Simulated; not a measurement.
# C₂H₅BSe: single points with varied inputs

Aim: run C₂H₅BSe under a spread of inputs, and see what each costs and gives.

Program: an electronic-structure code, Gaussian basis. Level of theory: the settings change from run to run. These are calculated values, not measurements.

## 1. The geometry

The geometry comes from an earlier relaxation with PBE0-D4 in a triple-zeta def2 set; it is a stationary point, not always the lowest conformer.

SMILES `C=CB[SeH]`, 9 atoms, charge 0, spin multiplicity 1.

Atoms are counted from 1 here; the program's logs count them from 0.

Bond lengths: C1–C2 1.337 Å, C1–H5 1.086 Å, C1–H6 1.086 Å, C2–B3 1.534 Å, C2–H7 1.089 Å, B3–Se4 1.916 Å, B3–H8 1.195 Å, Se4–H9 1.471 Å. Angles: C2–C1–H5 120.9°, C2–C1–H6 122.6°, H5–C1–H6 116.5°, C1–C2–B3 120.9°, C1–C2–H7 118.0°, B3–C2–H7 121.1°, C2–B3–Se4 124.2°, C2–B3–H8 121.5°, Se4–B3–H8 114.3°, B3–Se4–H9 97.2°.

## 2. B2GP-PLYP/def2-TZVPD

Options: charge +1, multiplicity 2, a grid of angular degree 23.

File in.yaml:

```yaml
crystal:
  periodic: [false, false, false]
  atoms:
    - {symbol: C, position_ang: [-1.324879, 0.885248, 0.292409]}
    - {symbol: C, position_ang: [-0.060103, 0.462199, 0.200303]}
    - {symbol: B, position_ang: [0.269694, -0.917314, -0.384376]}
    - {symbol: Se, position_ang: [2.045748, -1.613968, -0.562960]}
    - {symbol: H, position_ang: [-2.147803, 0.261791, -0.044290]}
    - {symbol: H, position_ang: [-1.588768, 1.856622, 0.701155]}
    - {symbol: H, position_ang: [0.727427, 1.126904, 0.552435]}
    - {symbol: H, position_ang: [-0.588851, -1.652893, -0.771388]}
    - {symbol: H, position_ang: [2.756133, -0.454889, -0.000586]}
basis:
  gaussian: {orbitals: def2-TZVPD, final_grid: {core_spheres: 8, valence_spheres: 7, degree: 23}}
total_charge: 1
magnetization: {spin_polarized: true, initial_magnetization: 1}
hamiltonian: {xc: {name: B2GP-PLYP}}
```

Launch:

```sh
> dft run in.yaml --threads 2 --pin off --events-out ev --progress --plain --max-ram 4352MiB
```

Standard output:

```text
Functional definition: B2GP-PLYP
  name "B2GP-PLYP"
  cite "Karton, Tarnopolsky, Lamère, Schatz & Martin, J. Phys. Chem. A 112, 12868 (2008) doi:10.1021/jp801805p"
  cite "Becke, Phys. Rev. A 38, 3098 (1988) doi:10.1103/PhysRevA.38.3098"
  cite "Lee, Yang & Parr, Phys. Rev. B 37, 785 (1988) doi:10.1103/PhysRevB.37.785"
  parameter a = 0.65
  parameter c = 0.36
  exchange = (1 - a)*b88_x + a*exact_x
  correlation = (1 - c)*lyp_c + c*(mp2_os + mp2_ss)
1441 factors; integrals over basis functions are off by at most 7.9e-4 eV
mean field evaluation 1: about -68139.2112 eV, gradient 4.0e1 eV
mean field evaluation 2: about -68139.2585 eV, gradient 4.0e1 eV
mean field evaluation 4: about -68147.5249 eV, gradient 9.2e0 eV
mean field evaluation 8: about -68148.1177 eV, gradient 9.8e-1 eV
mean field evaluation 16: about -68148.1528 eV, gradient 5.3e-2 eV
mean field evaluation 32: about -68148.1529 eV, gradient 8.6e-6 eV
mean field -68148.15294644 eV, -2504.3984283046 hartree, gradient 8.6e-6 eV, S^2 0.811429; 3 other end points of the search recorded, 0 dependent functions left out
12 core orbitals not correlated: weight in the atoms' cores, before any rotation towards them, 1.000 or more for the frozen orbitals, at most 0.000 for the correlated occupied ones
reference -68148.15307103 eV, -2504.3984328832 hartree; 16, 15 occupied and 185, 186 virtual orbitals, 1441 factors
second order -20.30841189 eV of doubles, -0.00000000 eV of singles
Total energy: -68155.46409931 eV, -2504.6671082169 hartree
```

It took 15 s on 2 threads of Intel Xeon Platinum 8488C, shared host; peak memory 0.74 GiB.

⟨S²⟩ 0.811.

## 3. PBEsol/cc-pVDZ

Set apart from the defaults: coordinates scaled by 0.92.

File in.yaml:

```yaml
crystal:
  periodic: [false, false, false]
  atoms:
    - {symbol: C, position_ang: [-1.218888, 0.814428, 0.269016]}
    - {symbol: C, position_ang: [-0.055295, 0.425223, 0.184278]}
    - {symbol: B, position_ang: [0.248119, -0.843929, -0.353626]}
    - {symbol: Se, position_ang: [1.882088, -1.484851, -0.517923]}
    - {symbol: H, position_ang: [-1.975978, 0.240848, -0.040747]}
    - {symbol: H, position_ang: [-1.461667, 1.708092, 0.645062]}
    - {symbol: H, position_ang: [0.669233, 1.036752, 0.508241]}
    - {symbol: H, position_ang: [-0.541743, -1.520662, -0.709677]}
    - {symbol: H, position_ang: [2.535642, -0.418498, -0.000539]}
basis:
  gaussian: {orbitals: cc-pVDZ}
hamiltonian: {xc: {name: PBEsol}}
```

The command is unchanged.

Standard output:

```text
Functional definition: PBEsol
  name "PBEsol"
  cite "Perdew et al., Phys. Rev. Lett. 100, 136406 (2008) doi:10.1103/PhysRevLett.100.136406"
  cite "Perdew, Burke & Ernzerhof, Phys. Rev. Lett. 77, 3865 (1996) doi:10.1103/PhysRevLett.77.3865"
  parent pbesol
  exchange = pbesol_x
  correlation = pbesol_c
1188 factors; their error is unknown
mean field evaluation 1: about -68090.5397 eV, gradient 7.5e1 eV
mean field evaluation 2: about -67983.7401 eV, gradient 1.7e2 eV
mean field evaluation 4: about -68106.9874 eV, gradient 1.2e1 eV
mean field evaluation 8: about -68107.4236 eV, gradient 1.0e-1 eV
mean field evaluation 16: about -68107.3906 eV, gradient 1.7e-4 eV
mean field -68107.39055021 eV, -2502.9004378727 hartree, gradient 4.4e-5 eV, S^2 0.000000; 0 other end points of the search recorded, 0 dependent functions left out
reference -68107.39057948 eV, -2502.9004389485 hartree; 28, 28 occupied and 66, 66 virtual orbitals, 1188 factors
Total energy: -68107.39057948 eV, -2502.9004389485 hartree
```

Run time: 0.9 s. Hardware: 2 threads of Intel Xeon Platinum 8488C, shared host.

## 4. RPBE/def2-SVPD

Set apart from the defaults: charge -1, multiplicity 2.

File in.yaml:

```yaml
crystal:
  periodic: [false, false, false]
  atoms:
    - {symbol: C, position_ang: [-1.324879, 0.885248, 0.292409]}
    - {symbol: C, position_ang: [-0.060103, 0.462199, 0.200303]}
    - {symbol: B, position_ang: [0.269694, -0.917314, -0.384376]}
    - {symbol: Se, position_ang: [2.045748, -1.613968, -0.562960]}
    - {symbol: H, position_ang: [-2.147803, 0.261791, -0.044290]}
    - {symbol: H, position_ang: [-1.588768, 1.856622, 0.701155]}
    - {symbol: H, position_ang: [0.727427, 1.126904, 0.552435]}
    - {symbol: H, position_ang: [-0.588851, -1.652893, -0.771388]}
    - {symbol: H, position_ang: [2.756133, -0.454889, -0.000586]}
basis:
  gaussian: {orbitals: def2-SVPD}
total_charge: -1
magnetization: {spin_polarized: true, initial_magnetization: 1}
hamiltonian: {xc: {name: RPBE}}
```

Same command.

Standard output:

```text
Functional definition: RPBE
  name "RPBE"
  cite "Hammer, Hansen & Nørskov, Phys. Rev. B 59, 7413 (1999) doi:10.1103/PhysRevB.59.7413"
  cite "Perdew, Burke & Ernzerhof, Phys. Rev. Lett. 77, 3865 (1996) doi:10.1103/PhysRevLett.77.3865"
  parameter kappa = 0.804
  parameter beta = 0.06672455060314922
  exchange = rpbe_x(kappa = kappa, mu = beta*pi^2/3)
  correlation = pbe_c(beta = beta)
1268 factors; their error is unknown
mean field evaluation 1: about -68162.1497 eV, gradient 3.3e1 eV
mean field evaluation 2: about -68096.6042 eV, gradient 9.4e1 eV
mean field evaluation 4: about -68168.1021 eV, gradient 6.6e0 eV
mean field evaluation 8: about -68168.3674 eV, gradient 1.6e-1 eV
mean field evaluation 16: about -68168.3277 eV, gradient 1.6e-3 eV
mean field evaluation 32: about -68168.3105 eV, gradient 9.9e-1 eV
mean field -68168.32766498 eV, -2505.1398355360 hartree, gradient 1.2e-5 eV, S^2 0.757280; 6 other end points of the search recorded, 0 dependent functions left out
reference -68168.32771814 eV, -2505.1398374894 hartree; 29, 28 occupied and 112, 113 virtual orbitals, 1268 factors
Total energy: -68168.32771814 eV, -2505.1398374894 hartree
```

Wall time 5.5 s (2 threads of Intel Xeon Platinum 8488C, shared host); peak memory 0.29 GiB.

⟨S²⟩ 0.757.

## 5. RPA/def2-TZVPD

Set apart from the defaults: a grid of angular degree 11, correlated electrons set to all.

Changes to in.yaml since step 4:

```diff
@@ -13,5 +13,4 @@
 basis:
-  gaussian: {orbitals: def2-SVPD}
-total_charge: -1
-magnetization: {spin_polarized: true, initial_magnetization: 1}
-hamiltonian: {xc: {name: RPBE}}
+  gaussian: {orbitals: def2-TZVPD, final_grid: {core_spheres: 5, valence_spheres: 4, degree: 11}}
+hamiltonian: {xc: {name: HSE06}}
+correlation: {method: rpa, electrons: all}
```

The command is unchanged.

Standard output, shortened:

```text
Functional definition: HSE06
  name "HSE06"
  cite "Heyd, Scuseria & Ernzerhof, J. Chem. Phys. 118, 8207 (2003) doi:10.1063/1.1564060"
  cite "Krukau, Vydrov, Izmaylov & Scuseria, J. Chem. Phys. 125, 224106 (2006) doi:10.1063/1.2404663"
  cite "Heyd & Scuseria, J. Chem. Phys. 120, 7274 (2004) doi:10.1063/1.1668634"
  cite "Ernzerhof & Perdew, J. Chem. Phys. 109, 3313 (1998) doi:10.1063/1.476928"
  cite "Perdew, Burke & Ernzerhof, Phys. Rev. Lett. 77, 3865 (1996) doi:10.1103/PhysRevLett.77.3865"
  parent pbe
[...]
  # The whole range is PBE's own exchange, as in plane waves. The composition of these papers is wPBEh.
[...]
1441 factors; integrals over basis functions are off by at most 7.9e-4 eV
149 factors; integrals over basis functions are off by at most 1.0e-5 eV
[...]
mean field -68170.87272290 eV, -2505.2333646896 hartree, gradient 6.0e-6 eV, S^2 0.000000; 0 other end points of the search recorded, 0 dependent functions left out
reference -68115.24528692 eV, -2503.1890941227 hartree; 28, 28 occupied and 185, 185 virtual orbitals, 1441 factors
Total energy: -68148.78672379 eV, -2504.4217191924 hartree
```

Wall time 8 s (2 threads of Intel Xeon Platinum 8488C, shared host); peak memory 0.62 GiB.

## 6. B2PLYP/def2-SVPD

Set apart from the defaults: charge -1, multiplicity 2, a point charge of 2.00 e beside it.

Changes to in.yaml since step 5:

```diff
@@ -13,4 +13,5 @@
 basis:
-  gaussian: {orbitals: def2-TZVPD, final_grid: {core_spheres: 5, valence_spheres: 4, degree: 11}}
-hamiltonian: {xc: {name: HSE06}}
-correlation: {method: rpa, electrons: all}
+  gaussian: {orbitals: def2-SVPD, point_charges: [{charge: 2.00, position_ang: [6.900, -0.067, 0.755]}]}
+total_charge: -1
+magnetization: {spin_polarized: true, initial_magnetization: 1}
+hamiltonian: {xc: {name: B2PLYP}}
```

Same command.

Standard output, shortened:

```text
Functional definition: B2PLYP
  name "B2PLYP"
  cite "Grimme, J. Chem. Phys. 124, 034108 (2006) doi:10.1063/1.2148954"
  cite "Becke, Phys. Rev. A 38, 3098 (1988) doi:10.1103/PhysRevA.38.3098"
  cite "Lee, Yang & Parr, Phys. Rev. B 37, 785 (1988) doi:10.1103/PhysRevB.37.785"
[...]
1390 factors; integrals over basis functions are off by at most 8.6e-4 eV
[...]
a density is far from that of the atoms, so the factors are made again for it
1447 factors; integrals over basis functions are off by at most 8.3e-4 eV
[...]
mean field -68159.45137244 eV, -2504.8136378016 hartree, gradient 3.6e-6 eV, S^2 0.750093; 3 other end points of the search recorded, 0 dependent functions left out
12 core orbitals not correlated: weight in the atoms' cores, before any rotation towards them, 1.000 or more for the frozen orbitals, at most 0.000 for the correlated occupied ones
reference -68159.45153819 eV, -2504.8136438928 hartree; 17, 16 occupied and 112, 113 virtual orbitals, 1447 factors
second order -20.39944599 eV of doubles, -0.00000000 eV of singles
Total energy: -68164.95938861 eV, -2505.0160536623 hartree
```

Run time: 18 s. Hardware: 2 threads of Intel Xeon Platinum 8488C, shared host; peak memory 0.56 GiB.

⟨S²⟩ 0.750.

## 7. rPW86-PBE/def2-SVP

Options: charge +1, multiplicity 2, atoms shaken by 0.08 Å, D3(BJ) with three-body dispersion, relativity set to none, high accuracy.

File in.yaml:

```yaml
crystal:
  periodic: [false, false, false]
  atoms:
    - {symbol: C, position_ang: [-1.334369, 0.810322, 0.205292]}
    - {symbol: C, position_ang: [-0.156594, 0.587944, 0.244909]}
    - {symbol: B, position_ang: [0.281886, -0.701571, -0.286317]}
    - {symbol: Se, position_ang: [2.174565, -1.665566, -0.349837]}
    - {symbol: H, position_ang: [-2.046110, 0.222697, -0.029719]}
    - {symbol: H, position_ang: [-1.601801, 1.838267, 0.561393]}
    - {symbol: H, position_ang: [0.603805, 1.050776, 0.591896]}
    - {symbol: H, position_ang: [-0.666042, -1.624128, -0.781839]}
    - {symbol: H, position_ang: [2.834674, -0.488041, 0.061945]}
basis:
  gaussian: {orbitals: def2-SVP}
total_charge: 1
magnetization: {spin_polarized: true, initial_magnetization: 1}
hamiltonian: {xc: {name: rPW86-PBE}, dispersion: d3bjatm, pseudopotentials: {relativity: none}}
accuracy: high
output: {forces: true}
```

Same command.

Standard output, shortened:

```text
Functional definition: rPW86-PBE
  name "rPW86-PBE"
  cite "Murray, Lee & Langreth, J. Chem. Theory Comput. 5, 2754 (2009) doi:10.1021/ct900365q"
  cite "Perdew, Burke & Ernzerhof, Phys. Rev. Lett. 77, 3865 (1996) doi:10.1103/PhysRevLett.77.3865"
  parent pbe
[...]
2206 factors; integrals over basis functions are off by at most 8.7e-9 eV
[...]
mean field -68188.56561204 eV, -2505.8835663726 hartree, gradient 1.9e-8 eV, S^2 0.753188; 5 other end points of the search recorded, 0 dependent functions left out
[...]
reference -68188.56562398 eV, -2505.8835668113 hartree; 28, 27 occupied and 71, 72 virtual orbitals, 2206 factors
Total energy: -68188.75582266 eV, -2505.8905564841 hartree
Atom 0 at    -1.334369     0.810322     0.205292 Å, force    -7.339884     9.263832     2.579515 eV/Å
Atom 1 at    -0.156594     0.587944     0.244909 Å, force     8.415434    -6.392835    -1.815522 eV/Å
Atom 2 at     0.281886    -0.701571    -0.286317 Å, force    -1.393363    -5.248793    -2.302502 eV/Å
Atom 3 at     2.174565    -1.665566    -0.349837 Å, force    -1.790814    -0.917525    -0.301681 eV/Å
Atom 4 at    -2.046110     0.222697    -0.029719 Å, force    -5.622698    -4.714636    -2.104909 eV/Å
Atom 5 at    -1.601801     1.838267     0.561393 Å, force    -0.687837    -0.315600    -0.301034 eV/Å
Atom 6 at     0.603805     1.050776     0.591896 Å, force     5.099980     4.862583     2.985951 eV/Å
Atom 7 at    -0.666042    -1.624128    -0.781839 Å, force     2.012948     1.763528     0.804137 eV/Å
Atom 8 at     2.834674    -0.488041     0.061945 Å, force     1.306235     1.699446     0.456044 eV/Å
Dipole moment:    -0.222246     0.429813     0.125079 e Å
```

Wall time 15 s (2 threads of Intel Xeon Platinum 8488C, shared host); peak memory 0.59 GiB.

Largest force 12.097 eV/Å, ⟨S²⟩ 0.753.

## 8. wB97X-V/def2-mTZVP

Options: charge -1, multiplicity 2, density fitting with def2-universal-jkfit, high accuracy.

File in.yaml:

```yaml
crystal:
  periodic: [false, false, false]
  atoms:
    - {symbol: C, position_ang: [-1.324879, 0.885248, 0.292409]}
    - {symbol: C, position_ang: [-0.060103, 0.462199, 0.200303]}
    - {symbol: B, position_ang: [0.269694, -0.917314, -0.384376]}
    - {symbol: Se, position_ang: [2.045748, -1.613968, -0.562960]}
    - {symbol: H, position_ang: [-2.147803, 0.261791, -0.044290]}
    - {symbol: H, position_ang: [-1.588768, 1.856622, 0.701155]}
    - {symbol: H, position_ang: [0.727427, 1.126904, 0.552435]}
    - {symbol: H, position_ang: [-0.588851, -1.652893, -0.771388]}
    - {symbol: H, position_ang: [2.756133, -0.454889, -0.000586]}
basis:
  gaussian: {orbitals: def2-mTZVP, fitting: {mean_field: def2-universal-jkfit}}
total_charge: -1
magnetization: {spin_polarized: true, initial_magnetization: 1}
hamiltonian: {xc: {name: wB97X-V}}
accuracy: high
output: {forces: true}
```

The command is unchanged.

Standard output, shortened:

```text
Functional definition: wB97X-V
  name "wB97X-V"
  cite "Mardirossian & Head-Gordon, Phys. Chem. Chem. Phys. 16, 9904 (2014) doi:10.1039/C3CP54374A"
  cite "Becke, J. Chem. Phys. 107, 8554 (1997) doi:10.1063/1.475007"
  cite "Vydrov & Van Voorhis, J. Chem. Phys. 133, 244103 (2010) doi:10.1063/1.3521275"
[...]
      + integral(e_c_pw_opposite_spin*poly(b97_u_opposite, cos0, cos1)) + vv10(b, c)
581 factors; integrals over basis functions are off by at most 5.1e-1 eV
581 factors; integrals over basis functions are off by at most 4.0e-7 eV
[...]
mean field -68175.00705504 eV, -2505.3852985931 hartree, gradient 4.3e-8 eV, S^2 0.768806; 0 other end points of the search recorded, 0 dependent functions left out
[...]
reference -68175.00705491 eV, -2505.3852985885 hartree; 29, 28 occupied and 79, 80 virtual orbitals, 581 factors
Total energy: -68175.00705491 eV, -2505.3852985885 hartree
Atom 0 at    -1.324879     0.885248     0.292409 Å, force    -2.123118     1.221822     0.381663 eV/Å
Atom 1 at    -0.060103     0.462199     0.200303 Å, force     1.837689    -2.217055    -0.842929 eV/Å
Atom 2 at     0.269694    -0.917314    -0.384376 Å, force    -1.117761     1.584905     0.620543 eV/Å
Atom 3 at     2.045748    -1.613968    -0.562960 Å, force     1.568715    -0.698135    -0.193346 eV/Å
Atom 4 at    -2.147803     0.261791    -0.044290 Å, force    -0.128598    -0.018386    -0.017960 eV/Å
Atom 5 at    -1.588768     1.856622     0.701155 Å, force    -0.142015     0.178793     0.069066 eV/Å
Atom 6 at     0.727427     1.126904     0.552435 Å, force     0.186158     0.146487     0.077602 eV/Å
Atom 7 at    -0.588851    -1.652893    -0.771388 Å, force    -0.183421    -0.240253    -0.120450 eV/Å
Atom 8 at     2.756133    -0.454889    -0.000586 Å, force     0.102349     0.041821     0.025811 eV/Å
Dipole moment:     0.791680    -0.223079    -0.041117 e Å
```

Wall time 26 s (2 threads of Intel Xeon Platinum 8488C, shared host); peak memory 0.72 GiB.

Largest force 3.000 eV/Å, ⟨S²⟩ 0.769.

## 9. rPW86-PBE/aug-cc-pVTZ

This run has charge +1, multiplicity 2, restricted open-shell orbitals, D3(BJ) dispersion.

Changes to in.yaml since step 8:

```diff
@@ -13,7 +13,6 @@
 basis:
-  gaussian: {orbitals: def2-mTZVP, fitting: {mean_field: def2-universal-jkfit}}
-total_charge: -1
-magnetization: {spin_polarized: true, initial_magnetization: 1}
-hamiltonian: {xc: {name: wB97X-V}}
-accuracy: high
+  gaussian: {orbitals: aug-cc-pVTZ}
+total_charge: 1
+magnetization: {spin_polarized: false, initial_magnetization: 1}
+hamiltonian: {xc: {name: rPW86-PBE}, dispersion: d3bj}
 output: {forces: true}
```

The command is unchanged.

Standard output, shortened:

```text
Functional definition: rPW86-PBE
  name "rPW86-PBE"
  cite "Murray, Lee & Langreth, J. Chem. Theory Comput. 5, 2754 (2009) doi:10.1021/ct900365q"
  cite "Perdew, Burke & Ernzerhof, Phys. Rev. Lett. 77, 3865 (1996) doi:10.1103/PhysRevLett.77.3865"
  parent pbe
[...]
1384 factors; their error is unknown
[...]
mean field -68203.86549632 eV, -2506.4458267495 hartree, gradient 5.0e-5 eV, S^2 0.750000; 3 other end points of the search recorded, 0 dependent functions left out
[...]
reference -68203.86561779 eV, -2506.4458312133 hartree; 28, 27 occupied and 284, 285 virtual orbitals, 1384 factors
Total energy: -68204.05292397 eV, -2506.4527145884 hartree
Atom 0 at    -1.324879     0.885248     0.292409 Å, force    -2.033433     0.626786     0.124602 eV/Å
Atom 1 at    -0.060103     0.462199     0.200303 Å, force     2.307061    -0.823860    -0.192228 eV/Å
Atom 2 at     0.269694    -0.917314    -0.384376 Å, force    -1.591184     0.385456     0.055098 eV/Å
Atom 3 at     2.045748    -1.613968    -0.562960 Å, force     0.905508    -0.730181    -0.256230 eV/Å
Atom 4 at    -2.147803     0.261791    -0.044290 Å, force    -0.102909    -0.024691    -0.018087 eV/Å
Atom 5 at    -1.588768     1.856622     0.701155 Å, force    -0.016663     0.066260     0.027779 eV/Å
Atom 6 at     0.727427     1.126904     0.552435 Å, force     0.043868     0.072831     0.035794 eV/Å
Atom 7 at    -0.588851    -1.652893    -0.771388 Å, force     0.206642     0.066217     0.043755 eV/Å
Atom 8 at     2.756133    -0.454889    -0.000586 Å, force     0.281110     0.361183     0.179517 eV/Å
Dipole moment:    -0.399931     0.539168     0.208409 e Å
```

Run time: 37 s. Hardware: 2 threads of Intel Xeon Platinum 8488C, shared host; peak memory 1 GiB.

Largest force 2.457 eV/Å.

## 10. All runs side by side

```tsv
level	charge	multiplicity	geometry	functions	energy (eV)	time
B2GP-PLYP/def2-TZVPD	1	2	relaxed	213	-68155.464	15 s
PBEsol/cc-pVDZ	0	1	scaled	94	-68107.391	0.9 s
RPBE/def2-SVPD	-1	2	relaxed	141	-68168.328	5.5 s
RPA/def2-TZVPD	0	1	relaxed	213	-68148.787	8 s
B2PLYP/def2-SVPD	-1	2	relaxed, point charge	141	-68164.959	18 s
rPW86-PBE/def2-SVP	1	2	shaken	99	-68188.756	15 s
wB97X-V/def2-mTZVP	-1	2	relaxed	108	-68175.007	26 s
rPW86-PBE/aug-cc-pVTZ	1	2	relaxed	312	-68204.053	37 s
```

## 11. Summary of results

```
quantity                        value
    runs                            8
quickest        PBEsol/cc-pVDZ, 0.9 s
 slowest  rPW86-PBE/aug-cc-pVTZ, 37 s
```

**Reading.** The runs differ in state or geometry as well as level, so their energies can't be set against each other. rPW86-PBE/aug-cc-pVTZ took 41 times as long as PBEsol/cc-pVDZ. The jobs differ in tasks and options as well as level.
